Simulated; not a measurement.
# C₈H₁₈MgO₂: a spread of methods and bases

Aim: run C₈H₁₈MgO₂ under a spread of inputs, and see what each costs and gives.

The runs use an electronic-structure code, Gaussian basis; the settings change from run to run.

## Step 1: The relaxed structure

The geometry comes from an earlier relaxation with PBE0-D4 in a triple-zeta def2 set; it is a stationary point, not always the lowest conformer.

SMILES `CC(C)(C)[O][Mg][O]C(C)(C)C`, 29 atoms, charge 0, spin multiplicity 1.

Atoms are counted from 1 here; the program's logs count them from 0.

Bond lengths: C1–C2 1.527 Å, C1–H12 1.093 Å, C1–H13 1.093 Å, C1–H14 1.093 Å, C2–C3 1.527 Å, C2–C4 1.527 Å, C2–O5 1.388 Å, C3–H15 1.093 Å, C3–H16 1.093 Å, C3–H17 1.093 Å, C4–H18 1.093 Å, C4–H19 1.093 Å, C4–H20 1.093 Å, O5–Mg6 1.759 Å, Mg6–O7 1.759 Å, O7–C8 1.388 Å, C8–C9 1.527 Å, C8–C10 1.527 Å and more. Angles: C2–C1–H12 111.7°, C2–C1–H13 110.0°, C2–C1–H14 110.0°, H12–C1–H13 108.4°, H12–C1–H14 108.4°, H13–C1–H14 108.3°, C1–C2–C3 109.8°, C1–C2–C4 109.8°, C1–C2–O5 109.2°, C3–C2–C4 109.8°, C3–C2–O5 109.2°, C4–C2–O5 109.2°, C2–C3–H15 111.7°, C2–C3–H16 110.0°, C2–C3–H17 110.0°, H15–C3–H16 108.4°, H15–C3–H17 108.4°, H16–C3–H17 108.3° and more.

## Step 2: wB97M-V/6-31G*

Options: charge -1, multiplicity 2, atoms shaken by 0.15 Å.

in.yaml

```yaml
crystal:
  periodic: [false, false, false]
  atoms:
    - {symbol: C, position_ang: [0.504905, 2.748456, 2.569943]}
    - {symbol: C, position_ang: [-0.474850, 2.521470, 2.048929]}
    - {symbol: C, position_ang: [-0.303608, 3.880029, 1.112159]}
    - {symbol: C, position_ang: [-1.920567, 2.426125, 2.122575]}
    - {symbol: O, position_ang: [-0.268957, 1.376172, 0.941973]}
    - {symbol: Mg, position_ang: [-0.056228, -0.151752, 0.087002]}
    - {symbol: O, position_ang: [0.359085, -1.558907, -1.197360]}
    - {symbol: C, position_ang: [0.350195, -2.346588, -1.860055]}
    - {symbol: C, position_ang: [-0.727322, -3.158894, -1.822145]}
    - {symbol: C, position_ang: [1.517385, -3.370840, -1.330472]}
    - {symbol: C, position_ang: [0.998631, -2.306637, -3.097542]}
    - {symbol: H, position_ang: [0.246098, 3.239448, 3.439421]}
    - {symbol: H, position_ang: [1.463812, 2.782557, 2.558219]}
    - {symbol: H, position_ang: [0.306931, 1.708109, 3.593883]}
    - {symbol: H, position_ang: [-0.609508, 4.765669, 1.204144]}
    - {symbol: H, position_ang: [-1.097222, 3.773964, 0.152273]}
    - {symbol: H, position_ang: [0.464260, 3.622731, 0.578495]}
    - {symbol: H, position_ang: [-2.198803, 3.386082, 3.201396]}
    - {symbol: H, position_ang: [-2.620214, 2.274412, 1.326557]}
    - {symbol: H, position_ang: [-2.159387, 1.638435, 3.083660]}
    - {symbol: H, position_ang: [-0.636219, -4.439200, -2.624280]}
    - {symbol: H, position_ang: [-1.693435, -2.800432, -1.917856]}
    - {symbol: H, position_ang: [-1.124155, -3.542785, -0.638611]}
    - {symbol: H, position_ang: [2.457115, -3.017181, -0.906603]}
    - {symbol: H, position_ang: [1.275384, -3.794099, -0.029129]}
    - {symbol: H, position_ang: [1.680257, -4.327951, -1.611301]}
    - {symbol: H, position_ang: [0.492592, -1.516392, -3.567603]}
    - {symbol: H, position_ang: [1.833454, -1.716801, -3.110340]}
    - {symbol: H, position_ang: [1.248479, -3.098763, -3.808001]}
basis:
  gaussian: {orbitals: "6-31G*"}
total_charge: -1
magnetization: {spin_polarized: true, initial_magnetization: 1}
hamiltonian: {xc: {name: wB97M-V}}
output: {forces: true}
```

Launch:

```bash
$ dft run in.yaml --threads 11 --pin off --events-out ev --progress --plain --max-ram 120832MiB --backend cpu
```

Standard output (excerpt; [...] marks lines left out):

```text
Functional definition: wB97M-V
  name "wB97M-V"
  cite "Mardirossian & Head-Gordon, J. Chem. Phys. 144, 214110 (2016) doi:10.1063/1.4952647"
  cite "Becke, J. Chem. Phys. 107, 8554 (1997) doi:10.1063/1.475007"
  cite "Vydrov & Van Voorhis, J. Chem. Phys. 133, 244103 (2010) doi:10.1063/1.3521275"
  # Of w^i u^j: cxij and so on, Table III.
[...]
  gx(w, u) = 1 - cx + cx01*u + cx10*w
  gss(w, u) = css00 + css04*u^4 + css10*w + css20*w^2 + css43*w^4*u^3
  gos(w, u) = cos00 + cos10*w + (cos20 + cos21*u)*w^2 + (cos60 + cos61*u)*w^6
[...]
      + integral(e_c_pw_mod_opposite_spin*gos(b97_w_opposite, b97_u_opposite)) + vv10(b, c)
2106 factors; integrals over basis functions are off by at most 9.2e-4 eV
598 factors; integrals over basis functions are off by at most 2.3e-5 eV
[...]
mean field -18098.67718782 eV, -665.1141189284 hartree, gradient 5.6e-5 eV, S^2 0.750717; 0 other end points of the search recorded, 0 dependent functions left out
[...]
reference -18098.67725946 eV, -665.1141215611 hartree; 48, 47 occupied and 157, 158 virtual orbitals, 2106 factors
Total energy: -18098.67725946 eV, -665.1141215611 hartree
Atom 0 at     0.504905     2.748456     2.569943 Å, force    15.370586    -0.535999    21.175690 eV/Å
Atom 1 at    -0.474850     2.521470     2.048929 Å, force   -21.860367    -4.944591   -23.565487 eV/Å
Atom 2 at    -0.303608     3.880029     1.112159 Å, force    -5.549281    -7.165955    -4.162586 eV/Å
[...]
Atom 13 at     0.306931     1.708109     3.593883 Å, force     1.511331     0.715787    -1.260577 eV/Å
Atom 14 at    -0.609508     4.765669     1.204144 Å, force    -1.391924     7.866315     2.846318 eV/Å
Atom 15 at    -1.097222     3.773964     0.152273 Å, force     1.445279    -0.541964     1.981701 eV/Å
Atom 16 at     0.464260     3.622731     0.578495 Å, force     5.390859    -0.354130    -2.977951 eV/Å
Atom 17 at    -2.198803     3.386082     3.201396 Å, force     0.054989    -1.496715    -3.549435 eV/Å
Atom 18 at    -2.620214     2.274412     1.326557 Å, force     0.228484     0.491354    -0.514945 eV/Å
Atom 19 at    -2.159387     1.638435     3.083660 Å, force     0.495948     0.906832    -3.029145 eV/Å
Atom 20 at    -0.636219    -4.439200    -2.624280 Å, force    -0.437919     3.887924     2.368938 eV/Å
Atom 21 at    -1.693435    -2.800432    -1.917856 Å, force    -2.092881     1.645363    -1.987477 eV/Å
Atom 22 at    -1.124155    -3.542785    -0.638611 Å, force     2.289037     0.592120    -2.765837 eV/Å
Atom 23 at     2.457115    -3.017181    -0.906603 Å, force     0.578606     1.290670    -1.197029 eV/Å
Atom 24 at     1.275384    -3.794099    -0.029129 Å, force    -0.380802     1.226439    -3.013888 eV/Å
Atom 25 at     1.680257    -4.327951    -1.611301 Å, force     0.628064    -3.422156    -2.187075 eV/Å
Atom 26 at     0.492592    -1.516392    -3.567603 Å, force    -2.104125     1.174269    -2.438619 eV/Å
Atom 27 at     1.833454    -1.716801    -3.110340 Å, force     3.396967     1.113668     1.257726 eV/Å
Atom 28 at     1.248479    -3.098763    -3.808001 Å, force    -0.806292    -0.459555     0.404594 eV/Å
Dipole moment:     0.036078     1.116588     0.096580 e Å
```

It took 13 s on 11 threads of AMD EPYC 7R13, shared host; peak memory 2 GiB.

Largest force 41.959 eV/Å, ⟨S²⟩ 0.751.

## Step 3: SVWN5/def2-TZVP

This run has a point charge of 0.50 e beside it.

in.yaml

```yaml
crystal:
  periodic: [false, false, false]
  atoms:
    - {symbol: C, position_ang: [0.534452, 2.613588, 2.871605]}
    - {symbol: C, position_ang: [-0.502864, 2.565172, 1.752485]}
    - {symbol: C, position_ang: [-0.376849, 3.809846, 0.877414]}
    - {symbol: C, position_ang: [-1.905490, 2.494760, 2.351153]}
    - {symbol: O, position_ang: [-0.281965, 1.437158, 0.974616]}
    - {symbol: Mg, position_ang: [-0.002098, 0.000711, -0.001559]}
    - {symbol: O, position_ang: [0.279056, -1.435157, -0.978213]}
    - {symbol: C, position_ang: [0.497878, -2.566340, -1.752052]}
    - {symbol: C, position_ang: [-0.809239, -3.343888, -1.884607]}
    - {symbol: C, position_ang: [1.551937, -3.439767, -1.076097]}
    - {symbol: C, position_ang: [0.988259, -2.141352, -3.133974]}
    - {symbol: H, position_ang: [0.398012, 3.489546, 3.511219]}
    - {symbol: H, position_ang: [1.540928, 2.650564, 2.447200]}
    - {symbol: H, position_ang: [0.456216, 1.717962, 3.493107]}
    - {symbol: H, position_ang: [-0.543571, 4.725367, 1.451034]}
    - {symbol: H, position_ang: [-1.109276, 3.772992, 0.067066]}
    - {symbol: H, position_ang: [0.621838, 3.857074, 0.435992]}
    - {symbol: H, position_ang: [-2.123331, 3.366605, 2.973611]}
    - {symbol: H, position_ang: [-2.650670, 2.446621, 1.553111]}
    - {symbol: H, position_ang: [-2.004234, 1.598005, 2.968085]}
    - {symbol: H, position_ang: [-0.683003, -4.246302, -2.488541]}
    - {symbol: H, position_ang: [-1.570741, -2.717717, -2.356354]}
    - {symbol: H, position_ang: [-1.170844, -3.638829, -0.896303]}
    - {symbol: H, position_ang: [2.485654, -2.882278, -0.967268]}
    - {symbol: H, position_ang: [1.210293, -3.735509, -0.080962]}
    - {symbol: H, position_ang: [1.756680, -4.345331, -1.653199]}
    - {symbol: H, position_ang: [0.242038, -1.504866, -3.616215]}
    - {symbol: H, position_ang: [1.917327, -1.573041, -3.042672]}
    - {symbol: H, position_ang: [1.174105, -3.003795, -3.779479]}
basis:
  gaussian: {orbitals: def2-TZVP, point_charges: [{charge: 0.50, position_ang: [6.898, -0.359, 0.981]}]}
hamiltonian: {xc: {name: SVWN5}}
output: {forces: true}
```

Launch:

```bash
$ dft run in.yaml --threads 11 --pin off --events-out ev --progress --plain --max-ram 120832MiB --backend cuda --devices 0, --max-vram 75GiB
```

Standard output (excerpt; [...] marks lines left out):

```text
Functional definition: SVWN5
  name "SVWN5"
  cite "Dirac, Proc. Camb. Phil. Soc. 26, 376 (1930) doi:10.1017/S0305004100016108"
  cite "Slater, Phys. Rev. 81, 385 (1951) doi:10.1103/PhysRev.81.385"
  cite "Vosko, Wilk & Nusair, Can. J. Phys. 58, 1200 (1980) doi:10.1139/p80-159"
[...]
2822 factors; their error is unknown
[...]
mean field -18000.32290344 eV, -661.4996656443 hartree, gradient 1.0e-5 eV, S^2 0.000000; 0 other end points of the search recorded, 0 dependent functions left out
[...]
reference -18000.32297599 eV, -661.4996683105 hartree; 47, 47 occupied and 403, 403 virtual orbitals, 2822 factors
Total energy: -18000.32297599 eV, -661.4996683105 hartree
Atom 0 at     0.534452     2.613588     2.871605 Å, force    -0.398021    -0.008052    -0.388015 eV/Å
Atom 1 at    -0.502864     2.565172     1.752485 Å, force    -0.030030     0.111948     0.056984 eV/Å
[...]
Atom 19 at    -2.004234     1.598005     2.968085 Å, force     0.002083    -0.257567     0.168265 eV/Å
Atom 20 at    -0.683003    -4.246302    -2.488541 Å, force     0.055938    -0.239301    -0.168643 eV/Å
Atom 21 at    -1.570741    -2.717717    -2.356354 Å, force    -0.181360     0.195685    -0.133287 eV/Å
Atom 22 at    -1.170844    -3.638829    -0.896303 Å, force    -0.075366    -0.069270     0.287537 eV/Å
Atom 23 at     2.485654    -2.882278    -0.967268 Å, force     0.264069     0.205694     0.002169 eV/Å
Atom 24 at     1.210293    -3.735509    -0.080962 Å, force    -0.131619    -0.070662     0.273695 eV/Å
Atom 25 at     1.756680    -4.345331    -1.653199 Å, force     0.041148    -0.243362    -0.173286 eV/Å
Atom 26 at     0.242038    -1.504866    -3.616215 Å, force    -0.222347     0.168431    -0.105742 eV/Å
Atom 27 at     1.917327    -1.573041    -3.042672 Å, force     0.269917     0.165088     0.058592 eV/Å
Atom 28 at     1.174105    -3.003795    -3.779479 Å, force     0.040953    -0.250133    -0.162040 eV/Å
Dipole moment:    -0.148033     0.000841    -0.022671 e Å
```

Run time: 2.3 s. Hardware: 1 × H100 with 11 threads of AMD EPYC 7R13, shared host; peak host memory 1.8 GiB.

Largest force 0.570 eV/Å, dipole 0.72 D.

## Step 4: B3LYP/aug-pcseg-2

Options: atoms shaken by 0.15 Å, a grid of angular degree 23.

in.yaml

```yaml
crystal:
  periodic: [false, false, false]
  atoms:
    - {symbol: C, position_ang: [0.439269, 2.691119, 2.806837]}
    - {symbol: C, position_ang: [-0.451896, 2.355322, 1.727065]}
    - {symbol: C, position_ang: [-0.480952, 3.770051, 1.016754]}
    - {symbol: C, position_ang: [-1.901607, 2.396968, 2.494487]}
    - {symbol: O, position_ang: [-0.410176, 1.333467, 0.746874]}
    - {symbol: Mg, position_ang: [0.156027, 0.173688, -0.104447]}
    - {symbol: O, position_ang: [0.434723, -1.508125, -1.036723]}
    - {symbol: C, position_ang: [0.321434, -2.482788, -1.698520]}
    - {symbol: C, position_ang: [-0.448415, -3.289865, -1.913912]}
    - {symbol: C, position_ang: [1.586721, -3.562524, -1.259969]}
    - {symbol: C, position_ang: [0.973397, -2.038388, -3.079444]}
    - {symbol: H, position_ang: [0.328016, 3.655855, 3.557738]}
    - {symbol: H, position_ang: [1.510199, 2.869596, 2.542521]}
    - {symbol: H, position_ang: [0.193691, 1.564152, 3.405344]}
    - {symbol: H, position_ang: [-0.775954, 4.753813, 1.486836]}
    - {symbol: H, position_ang: [-1.083462, 4.037683, 0.012008]}
    - {symbol: H, position_ang: [0.697078, 3.978481, 0.361908]}
    - {symbol: H, position_ang: [-2.054376, 3.565494, 3.343618]}
    - {symbol: H, position_ang: [-2.646982, 2.651442, 1.437686]}
    - {symbol: H, position_ang: [-2.158628, 1.546290, 2.961717]}
    - {symbol: H, position_ang: [-0.565447, -4.335979, -2.541404]}
    - {symbol: H, position_ang: [-1.445391, -2.814158, -2.257457]}
    - {symbol: H, position_ang: [-1.404414, -3.631538, -1.143165]}
    - {symbol: H, position_ang: [2.497920, -2.962516, -0.714508]}
    - {symbol: H, position_ang: [1.226186, -3.683497, -0.253947]}
    - {symbol: H, position_ang: [1.872597, -4.382105, -1.859351]}
    - {symbol: H, position_ang: [0.004210, -1.752767, -3.650462]}
    - {symbol: H, position_ang: [1.810279, -1.677025, -3.056176]}
    - {symbol: H, position_ang: [1.459463, -3.020262, -3.758465]}
basis:
  gaussian: {orbitals: aug-pcseg-2, final_grid: {core_spheres: 8, valence_spheres: 7, degree: 23}}
hamiltonian: {xc: {name: B3LYP}}
```

Same command.

Standard output (excerpt; [...] marks lines left out):

```text
Functional definition: B3LYP
  name "B3LYP"
  cite "Stephens, Devlin, Chabalowski & Frisch, J. Phys. Chem. 98, 11623 (1994) doi:10.1021/j100096a001"
  cite "Becke, Phys. Rev. A 38, 3098 (1988) doi:10.1103/PhysRevA.38.3098"
  cite "Lee, Yang & Parr, Phys. Rev. B 37, 785 (1988) doi:10.1103/PhysRevB.37.785"
  cite "Vosko, Wilk & Nusair, Can. J. Phys. 58, 1200 (1980) doi:10.1139/p80-159"
[...]
3390 factors; their error is unknown
[...]
mean field -18119.82104643 eV, -665.8911414004 hartree, gradient 3.3e-5 eV, S^2 0.000000; 0 other end points of the search recorded, 1 dependent functions left out
reference -18119.82163759 eV, -665.8911631253 hartree; 47, 47 occupied and 854, 854 virtual orbitals, 3390 factors
Total energy: -18119.82163759 eV, -665.8911631253 hartree
```

Run time: 4.1 s. Hardware: 1 × H100 with 11 threads of AMD EPYC 7R13, shared host; peak host memory 1.8 GiB.

## Step 5: LC-wPBE/def2-mTZVPP

Set apart from the defaults: atoms shaken by 0.08 Å, finite nuclei.

in.yaml

```yaml
crystal:
  periodic: [false, false, false]
  atoms:
    - {symbol: C, position_ang: [0.372539, 2.720817, 2.886133]}
    - {symbol: C, position_ang: [-0.470612, 2.526729, 1.761786]}
    - {symbol: C, position_ang: [-0.237258, 3.722526, 1.010904]}
    - {symbol: C, position_ang: [-1.921209, 2.521832, 2.296361]}
    - {symbol: O, position_ang: [-0.230636, 1.282828, 1.015792]}
    - {symbol: Mg, position_ang: [0.023759, 0.062373, -0.155891]}
    - {symbol: O, position_ang: [0.299100, -1.315892, -0.986061]}
    - {symbol: C, position_ang: [0.405803, -2.547553, -1.752888]}
    - {symbol: C, position_ang: [-0.874991, -3.254473, -1.933543]}
    - {symbol: C, position_ang: [1.507818, -3.591539, -1.157651]}
    - {symbol: C, position_ang: [0.909121, -2.164490, -3.253802]}
    - {symbol: H, position_ang: [0.503933, 3.251982, 3.675378]}
    - {symbol: H, position_ang: [1.509909, 2.685448, 2.367632]}
    - {symbol: H, position_ang: [0.495548, 1.805158, 3.380971]}
    - {symbol: H, position_ang: [-0.598040, 4.770419, 1.532118]}
    - {symbol: H, position_ang: [-1.131688, 3.723545, 0.067736]}
    - {symbol: H, position_ang: [0.679100, 3.699026, 0.362531]}
    - {symbol: H, position_ang: [-2.124856, 3.477488, 2.971041]}
    - {symbol: H, position_ang: [-2.652192, 2.462615, 1.330698]}
    - {symbol: H, position_ang: [-1.929060, 1.482287, 3.011904]}
    - {symbol: H, position_ang: [-0.591091, -4.263556, -2.581907]}
    - {symbol: H, position_ang: [-1.523834, -2.786596, -2.484125]}
    - {symbol: H, position_ang: [-1.239916, -3.597552, -0.866502]}
    - {symbol: H, position_ang: [2.426755, -2.752285, -1.083649]}
    - {symbol: H, position_ang: [1.162579, -3.809956, -0.082412]}
    - {symbol: H, position_ang: [1.730079, -4.182417, -1.653656]}
    - {symbol: H, position_ang: [0.329145, -1.577271, -3.551700]}
    - {symbol: H, position_ang: [1.992011, -1.579791, -3.029041]}
    - {symbol: H, position_ang: [1.192101, -2.990081, -3.682633]}
basis:
  gaussian: {orbitals: def2-mTZVPP, nuclear_model: gaussian}
hamiltonian: {xc: {name: LC-wPBE}}
output: {forces: true}
```

The command is unchanged.

Standard output (excerpt; [...] marks lines left out):

```text
Functional definition: LC-wPBE
  name "LC-wPBE"
  cite "Vydrov & Scuseria, J. Chem. Phys. 125, 234109 (2006) doi:10.1063/1.2409292"
  cite "Heyd & Scuseria, J. Chem. Phys. 120, 7274 (2004) doi:10.1063/1.1668634"
  cite "Ernzerhof & Perdew, J. Chem. Phys. 109, 3313 (1998) doi:10.1063/1.476928"
  cite "Perdew, Burke & Ernzerhof, Phys. Rev. Lett. 77, 3865 (1996) doi:10.1103/PhysRevLett.77.3865"
  parent pbe
[...]
3003 factors; their error is unknown
971 factors; integrals over basis functions are off by at most 2.5e-5 eV
[...]
mean field -18115.02506586 eV, -665.7148923653 hartree, gradient 4.5e-5 eV, S^2 0.000000; 0 other end points of the search recorded, 0 dependent functions left out
[...]
reference -18115.02506587 eV, -665.7148923657 hartree; 47, 47 occupied and 257, 257 virtual orbitals, 3003 factors
Total energy: -18115.02506587 eV, -665.7148923657 hartree
[...]
Atom 19 at    -1.929060     1.482287     3.011904 Å, force    -0.656412     3.081487    -2.105612 eV/Å
Atom 20 at    -0.591091    -4.263556    -2.581907 Å, force    -0.927921     2.387074     1.862131 eV/Å
Atom 21 at    -1.523834    -2.786596    -2.484125 Å, force    -4.168087     3.001199    -2.777659 eV/Å
Atom 22 at    -1.239916    -3.597552    -0.866502 Å, force     0.183912     0.625049    -2.324537 eV/Å
Atom 23 at     2.426755    -2.752285    -1.083649 Å, force    -2.062342    -2.770115     0.178044 eV/Å
Atom 24 at     1.162579    -3.809956    -0.082412 Å, force     0.835748    -0.198203    -1.801007 eV/Å
Atom 25 at     1.730079    -4.182417    -1.653656 Å, force     6.222475   -18.156003   -14.756307 eV/Å
Atom 26 at     0.329145    -1.577271    -3.551700 Å, force    -9.065842     8.786593    -5.676580 eV/Å
Atom 27 at     1.992011    -1.579791    -3.029041 Å, force    -2.992308    -1.338142    -0.815224 eV/Å
Atom 28 at     1.192101    -2.990081    -3.682633 Å, force     0.878183    -4.510068    -3.262502 eV/Å
Dipole moment:    -0.015699     0.039555    -0.156578 e Å
```

Run time: 1.9 s. Hardware: 1 × H100 with 11 threads of AMD EPYC 7R13, shared host; peak host memory 1.8 GiB.

Largest force 29.283 eV/Å, dipole 0.78 D.

## Step 6: revPBE0/aug-cc-pVDZ

Options: the search for lower states set to full.

in.yaml

```yaml
crystal:
  periodic: [false, false, false]
  atoms:
    - {symbol: C, position_ang: [0.534452, 2.613588, 2.871605]}
    - {symbol: C, position_ang: [-0.502864, 2.565172, 1.752485]}
    - {symbol: C, position_ang: [-0.376849, 3.809846, 0.877414]}
    - {symbol: C, position_ang: [-1.905490, 2.494760, 2.351153]}
    - {symbol: O, position_ang: [-0.281965, 1.437158, 0.974616]}
    - {symbol: Mg, position_ang: [-0.002098, 0.000711, -0.001559]}
    - {symbol: O, position_ang: [0.279056, -1.435157, -0.978213]}
    - {symbol: C, position_ang: [0.497878, -2.566340, -1.752052]}
    - {symbol: C, position_ang: [-0.809239, -3.343888, -1.884607]}
    - {symbol: C, position_ang: [1.551937, -3.439767, -1.076097]}
    - {symbol: C, position_ang: [0.988259, -2.141352, -3.133974]}
    - {symbol: H, position_ang: [0.398012, 3.489546, 3.511219]}
    - {symbol: H, position_ang: [1.540928, 2.650564, 2.447200]}
    - {symbol: H, position_ang: [0.456216, 1.717962, 3.493107]}
    - {symbol: H, position_ang: [-0.543571, 4.725367, 1.451034]}
    - {symbol: H, position_ang: [-1.109276, 3.772992, 0.067066]}
    - {symbol: H, position_ang: [0.621838, 3.857074, 0.435992]}
    - {symbol: H, position_ang: [-2.123331, 3.366605, 2.973611]}
    - {symbol: H, position_ang: [-2.650670, 2.446621, 1.553111]}
    - {symbol: H, position_ang: [-2.004234, 1.598005, 2.968085]}
    - {symbol: H, position_ang: [-0.683003, -4.246302, -2.488541]}
    - {symbol: H, position_ang: [-1.570741, -2.717717, -2.356354]}
    - {symbol: H, position_ang: [-1.170844, -3.638829, -0.896303]}
    - {symbol: H, position_ang: [2.485654, -2.882278, -0.967268]}
    - {symbol: H, position_ang: [1.210293, -3.735509, -0.080962]}
    - {symbol: H, position_ang: [1.756680, -4.345331, -1.653199]}
    - {symbol: H, position_ang: [0.242038, -1.504866, -3.616215]}
    - {symbol: H, position_ang: [1.917327, -1.573041, -3.042672]}
    - {symbol: H, position_ang: [1.174105, -3.003795, -3.779479]}
basis:
  gaussian: {orbitals: aug-cc-pVDZ}
hamiltonian: {xc: {name: revPBE0}}
scf: {lower_state_search: full}
```

Launched as before.

Standard output (excerpt; [...] marks lines left out):

```text
Functional definition: revPBE0
  name "revPBE0"
  cite "Zhang & Yang, Phys. Rev. Lett. 80, 890 (1998) doi:10.1103/PhysRevLett.80.890"
  cite "Adamo & Barone, J. Chem. Phys. 110, 6158 (1999) doi:10.1063/1.478522"
  cite "Perdew, Burke & Ernzerhof, Phys. Rev. Lett. 77, 3865 (1996) doi:10.1103/PhysRevLett.77.3865"
[...]
3723 factors; their error is unknown
[...]
mean field -18125.74153808 eV, -666.1087154554 hartree, gradient 7.1e-5 eV, S^2 0.000000; 0 other end points of the search recorded, 0 dependent functions left out
reference -18125.74169191 eV, -666.1087211086 hartree; 47, 47 occupied and 372, 372 virtual orbitals, 3723 factors
Total energy: -18125.74169191 eV, -666.1087211086 hartree
```

It took 2.1 s on 1 × H100 with 11 threads of AMD EPYC 7R13, shared host; peak host memory 1.8 GiB.

(Continued in part 2 of 2.)
